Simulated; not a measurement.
# Sc: energies, forces and stress near the listed structure

How do energy, forces, pressure and gap of Sc change under further strains and shifts, distortions that keep the symmetry, other functionals? Each case is one self-consistent run.

Method: DFT PBEsol, scalar-relativistic, plane waves, PAW.

**1. The starting structure**

It takes space group I4/mmm (No. 139, tetragonal). Conventional cell: a = 3.834 Å, b = 3.834 Å, c = 3.435 Å, α = 90.00°, β = 90.00°, γ = 90.00°. Sc (site symmetry 4/mmm) is surrounded by 10 Sc at 3.21 to 3.44 Å.

As a file:

```
CELL_PARAMETERS angstrom
-1.91721 1.91721 1.71760
1.91721 -1.91721 1.71760
1.91721 1.91721 -1.71760
ATOMIC_POSITIONS crystal
Sc 0.00000 0.00000 0.00000
```

The structure comes from the Materials Project (structure only).

**2. Functional and cell changed: PBE**

What differs from the listed cell: strain xx, yy, zz, yz, xz, xy = +1.7, +1.7, +0.2, +0.0, +0.0, +0.0 %.

Contents of input.yaml:

```yaml
crystal:
  lattice:
    - [-1.9494528822, 1.9494528822, 1.7207290375]
    - [1.9494528822, -1.9494528822, 1.7207290375]
    - [1.9494528822, 1.9494528822, -1.7207290375]
  atoms:
    - { symbol: Sc, position: [0.0, 0.0, 0.0] }
basis:
  ecutwfc: 420
kpoints:
  mp_grid: { grid: [16, 16, 16] }
hamiltonian:
  xc: pbe
scf:
  occupations: { method: gaussian, width: 0.1 }
output:
  forces: true
  stress: true
  eigenvalues: true
```

Started as:

```sh
$ dft run input.yaml --threads 1 --pin off --max-ram 1331MiB --backend cpu --events-out ev --progress --plain --runs-dir out
```

What it wrote (excerpt; [...] marks lines left out):

```text
Warning: RAYON_NUM_THREADS=1 ignored (pool sized by the plan → 1); use --threads N
[...]
Pseudopotentials: kind: paw
Pseudopotential: Sc, paw, valence charge 11, recommended cutoff 420 eV (normal), Sc.paw
Functional definition: PBE
[...]
Crystal: 1 atoms, lattice volume = 26.158 Å³
Basis set: ecut = 420 eV, 537 PW (Γ), exchange–correlation on 48×48×48 points (8 copies of the dense FFT grid, shifted against one another)
Bands: 10, of which v1, the nominal top of the filled ones, is band 6 counted from 1 (5 counted from 0)
Symmetry: 16 space group operations
Space group: I4/mmm (ITA 139), of the structure as read, at distance tolerance 3.0e-5 Å
k-points: 349 of 4096
[...]
SCF iter   1: F=—  HF=-2135.694940 eV  |F-HF|=—  |Δ(HF+E_count)|=         —  Δρ=2.00e-3  dr2=9.59e-4  ethr=1.77e-3  ⟨swp⟩=4.1  Hψ=17968  notcnv=0
[...]
SCF iter   6: F=-2135.694455 eV  HF=-2135.694455 eV  |F-HF|=4.16e-10  |Δ(HF+E_count)|=   6.16e-9  Δρ=2.95e-6  dr2=1.37e-9  ethr=1.44e-10  ⟨swp⟩=2.3  Hψ=10825  notcnv=0
[...]
SCF converged after 6 iterations
Free energy (F): -2135.694455 eV
[...]
E sigma→0 (E₀):  -2135.687868 eV
Entropy (-TS):   -0.013175 eV (-13.175 meV/atom)
Fermi energy:    8.696315 eV
[...]
--- Forces (eV/Å), atoms counted from 1 ---
  atom   1  Sc    -0.00000000     0.00000000     0.00000000
[...]
--- Stress (GPa, compression-positive) ---
       -2.889080       0.000000       0.000000
        0.000000      -2.889080      -0.000000
        0.000000       0.000000      -1.578095
  P = ⅓ Tr σ = -2.4521 GPa (-24.521 kbar)
--- Band table (eV; the first three rows and the last of 349) ---
  k-point 0: bands = ["-41.0309", "-19.4754", "-19.4754", "-19.4439", "3.5930", "9.6324", "10.3861", "10.3861", "10.8844", "11.7233"]
[...]
```

It took 4.9 s on 1 thread of an Arm CPU, shared host; peak memory 0.36 GiB.

**3. Functional and cell changed: PBE**

The change: strain xx, yy, zz, yz, xz, xy = +1.3, +1.3, -4.7, +0.0, +0.0, +0.0 %.

Contents of input.yaml:

```yaml
crystal:
  lattice:
    - [-1.9421483293, 1.9421483293, 1.636892835]
    - [1.9421483293, -1.9421483293, 1.636892835]
    - [1.9421483293, 1.9421483293, -1.636892835]
  atoms:
    - { symbol: Sc, position: [0.0, 0.0, 0.0] }
basis:
  ecutwfc: 420
kpoints:
  mp_grid: { grid: [16, 16, 16] }
hamiltonian:
  xc: pbe
scf:
  occupations: { method: gaussian, width: 0.1 }
output:
  forces: true
  stress: true
  eigenvalues: true
```

Started as:

```sh
$ dft run input.yaml --threads 1 --pin off --max-ram 1331MiB --backend cpu --events-out ev --progress --plain --runs-dir out
```

What it wrote (excerpt; [...] marks lines left out):

```text
Warning: RAYON_NUM_THREADS=1 ignored (pool sized by the plan → 1); use --threads N
[...]
[... 3 set-up lines as earlier in the session ...]
[...]
Crystal: 1 atoms, lattice volume = 24.697 Å³
Basis set: ecut = 420 eV, 497 PW (Γ), exchange–correlation on 48×48×48 points (8 copies of the dense FFT grid, shifted against one another)
Bands: 10, of which v1, the nominal top of the filled ones, is band 6 counted from 1 (5 counted from 0)
[... 1 set-up line as earlier in the session ...]
Space group: I4/mmm (ITA 139), of the structure as read, at distance tolerance 2.9e-5 Å
k-points: 349 of 4096
[...]
SCF iter   1: F=—  HF=-2135.694321 eV  |F-HF|=—  |Δ(HF+E_count)|=         —  Δρ=1.71e-3  dr2=6.54e-4  ethr=1.77e-3  ⟨swp⟩=4.1  Hψ=17913  notcnv=0
[...]
SCF iter   6: F=-2135.693900 eV  HF=-2135.693900 eV  |F-HF|=4.50e-10  |Δ(HF+E_count)|=   6.91e-9  Δρ=4.27e-6  dr2=2.56e-9  ethr=3.02e-10  ⟨swp⟩=2.4  Hψ=11152  notcnv=0
[...]
SCF converged after 6 iterations
Free energy (F): -2135.693900 eV
[...]
E sigma→0 (E₀):  -2135.688232 eV
Entropy (-TS):   -0.011336 eV (-11.336 meV/atom)
Fermi energy:    9.326108 eV
[...]
--- Forces (eV/Å), atoms counted from 1 ---
  atom   1  Sc    -0.00000000     0.00000000     0.00000000
[...]
--- Stress (GPa, compression-positive) ---
       -0.708677       0.000000       0.000000
        0.000000      -0.708677       0.000000
        0.000000       0.000000       2.599130
  P = ⅓ Tr σ = 0.3939 GPa (3.939 kbar)
--- Band table (eV; the first three rows and the last of 349) ---
  k-point 0: bands = ["-40.2198", "-18.6414", "-18.6414", "-18.5914", "4.1236", "10.1670", "11.3025", "11.3025", "11.4248", "12.6895"]
[...]
```

Wall time 4.8 s (1 thread of an Arm CPU, shared host); peak memory 0.36 GiB.

**4. Another functional, on a distorted cell: LDA**

Against the listed cell: strain xx, yy, zz, yz, xz, xy = -2.7, -2.7, -2.7, +0.0, +0.0, +0.0 %.

Contents of input.yaml:

```yaml
crystal:
  lattice:
    - [-1.8654984539, 1.8654984539, 1.6712792471]
    - [1.8654984539, -1.8654984539, 1.6712792471]
    - [1.8654984539, 1.8654984539, -1.6712792471]
  atoms:
    - { symbol: Sc, position: [0.0, 0.0, 0.0] }
basis:
  ecutwfc: 420
kpoints:
  mp_grid: { grid: [16, 16, 16] }
hamiltonian:
  xc: lda
scf:
  occupations: { method: gaussian, width: 0.1 }
output:
  forces: true
  stress: true
  eigenvalues: true
  populations: true
```

Started as:

```sh
$ dft run input.yaml --threads 1 --pin off --max-ram 1331MiB --backend cpu --events-out ev --progress --plain --runs-dir out
```

What it wrote (excerpt; [...] marks lines left out):

```text
Warning: RAYON_NUM_THREADS=1 ignored (pool sized by the plan → 1); use --threads N
[...]
[... 2 set-up lines as earlier in the session ...]
Functional definition: SPW92
[...]
Crystal: 1 atoms, lattice volume = 23.265 Å³
Basis set: ecut = 420 eV, 449 PW (Γ)
Bands: 10, of which v1, the nominal top of the filled ones, is band 6 counted from 1 (5 counted from 0)
[... 2 set-up lines as earlier in the session ...]
k-points: 349 of 4096
[...]
SCF iter   1: F=—  HF=-2088.898335 eV  |F-HF|=—  |Δ(HF+E_count)|=         —  Δρ=4.42e-3  dr2=2.27e-3  ethr=1.77e-3  ⟨swp⟩=4.2  Hψ=18414  notcnv=0
[...]
SCF iter   6: F=-2088.898127 eV  HF=-2088.898127 eV  |F-HF|=6.77e-10  |Δ(HF+E_count)|=   2.52e-9  Δρ=3.04e-6  dr2=1.36e-9  ethr=1.52e-10  ⟨swp⟩=1.6  Hψ=11042  notcnv=0
[...]
SCF converged after 6 iterations
Free energy (F): -2088.898127 eV
[...]
E sigma→0 (E₀):  -2088.891792 eV
Entropy (-TS):   -0.012669 eV (-12.669 meV/atom)
Fermi energy:    9.762563 eV
[...]
--- Forces (eV/Å), atoms counted from 1 ---
  atom   1  Sc    -0.00000000     0.00000000    -0.00000000
[...]
--- Stress (GPa, compression-positive) ---
       -1.711049      -0.000000       0.000000
       -0.000000      -1.711049       0.000000
        0.000000       0.000000      -1.391395
  P = ⅓ Tr σ = -1.6045 GPa (-16.045 kbar)
--- Band table (eV; the first three rows and the last of 349) ---
  k-point 0: bands = ["-39.1342", "-17.7825", "-17.7825", "-17.7576", "4.4760", "10.7875", "11.5509", "11.5509", "12.2927", "13.1661"]
[...]
--- Löwdin populations: 1 site ---
  site symbol       q [e]
     0     Sc     10.8849
  spilling = 0.010459 (of n_electrons = 11.000000)
```

Run time: 5.9 s. Hardware: 1 thread of an Arm CPU, shared host; peak memory 0.34 GiB.

Per atom:

```csv
atom,Löwdin electrons
Sc1,10.89
```

**5. Functional and cell changed: PBE**

The change: strain xx, yy, zz, yz, xz, xy = +3.9, +3.9, +3.9, +0.0, +0.0, +0.0 %.

Contents of input.yaml:

```yaml
crystal:
  lattice:
    - [-1.9915163705, 1.9915163705, 1.7841772923]
    - [1.9915163705, -1.9915163705, 1.7841772923]
    - [1.9915163705, 1.9915163705, -1.7841772923]
  atoms:
    - { symbol: Sc, position: [0.0, 0.0, 0.0] }
basis:
  ecutwfc: 420
kpoints:
  mp_grid: { grid: [16, 16, 16] }
hamiltonian:
  xc: pbe
scf:
  occupations: { method: gaussian, width: 0.1 }
output:
  forces: true
  stress: true
  eigenvalues: true
  populations: true
```

Started as:

```sh
$ dft run input.yaml --threads 1 --pin off --max-ram 1331MiB --backend cpu --events-out ev --progress --plain --runs-dir out
```

What it wrote (excerpt; [...] marks lines left out):

```text
Warning: RAYON_NUM_THREADS=1 ignored (pool sized by the plan → 1); use --threads N
[...]
[... 3 set-up lines as earlier in the session ...]
[...]
Crystal: 1 atoms, lattice volume = 28.305 Å³
Basis set: ecut = 420 eV, 553 PW (Γ), exchange–correlation on 48×48×48 points (8 copies of the dense FFT grid, shifted against one another)
Bands: 10, of which v1, the nominal top of the filled ones, is band 6 counted from 1 (5 counted from 0)
[... 2 set-up lines as earlier in the session ...]
k-points: 349 of 4096
[...]
SCF iter   1: F=—  HF=-2135.642143 eV  |F-HF|=—  |Δ(HF+E_count)|=         —  Δρ=2.34e-3  dr2=1.28e-3  ethr=1.77e-3  ⟨swp⟩=4.1  Hψ=17905  notcnv=0
[...]
SCF iter   6: F=-2135.641687 eV  HF=-2135.641687 eV  |F-HF|=1.64e-9  |Δ(HF+E_count)|=   2.28e-9  Δρ=4.60e-6  dr2=4.48e-9  ethr=4.39e-10  ⟨swp⟩=2.4  Hψ=11766  notcnv=0
[...]
SCF converged after 6 iterations
Free energy (F): -2135.641687 eV
[...]
E sigma→0 (E₀):  -2135.634530 eV
Entropy (-TS):   -0.014313 eV (-14.313 meV/atom)
Fermi energy:    7.860737 eV
[...]
--- Forces (eV/Å), atoms counted from 1 ---
  atom   1  Sc    -0.00000000     0.00000000     0.00000000
[...]
--- Stress (GPa, compression-positive) ---
       -5.802085       0.000000       0.000000
        0.000000      -5.802085       0.000000
       -0.000000       0.000000      -4.921071
  P = ⅓ Tr σ = -5.5084 GPa (-55.084 kbar)
--- Band table (eV; the first three rows and the last of 349) ---
  k-point 0: bands = ["-42.0779", "-20.5505", "-20.5505", "-20.5238", "2.9289", "8.7722", "9.3688", "9.3688", "9.9279", "10.5802"]
[...]
--- Löwdin populations: 1 site ---
  site symbol       q [e]
     0     Sc     10.8132
  spilling = 0.016981 (of n_electrons = 11.000000)
```

Wall time 6.6 s (1 thread of an Arm CPU, shared host); peak memory 0.36 GiB.

Site by site:

| atom | Löwdin electrons |
| --- | --- |
| Sc1 | 10.81 |

The Löwdin counts miss 0.19 of the 11 electrons, which the atomic orbitals do not span, so they are no charges.

[end of part 1 of 2]
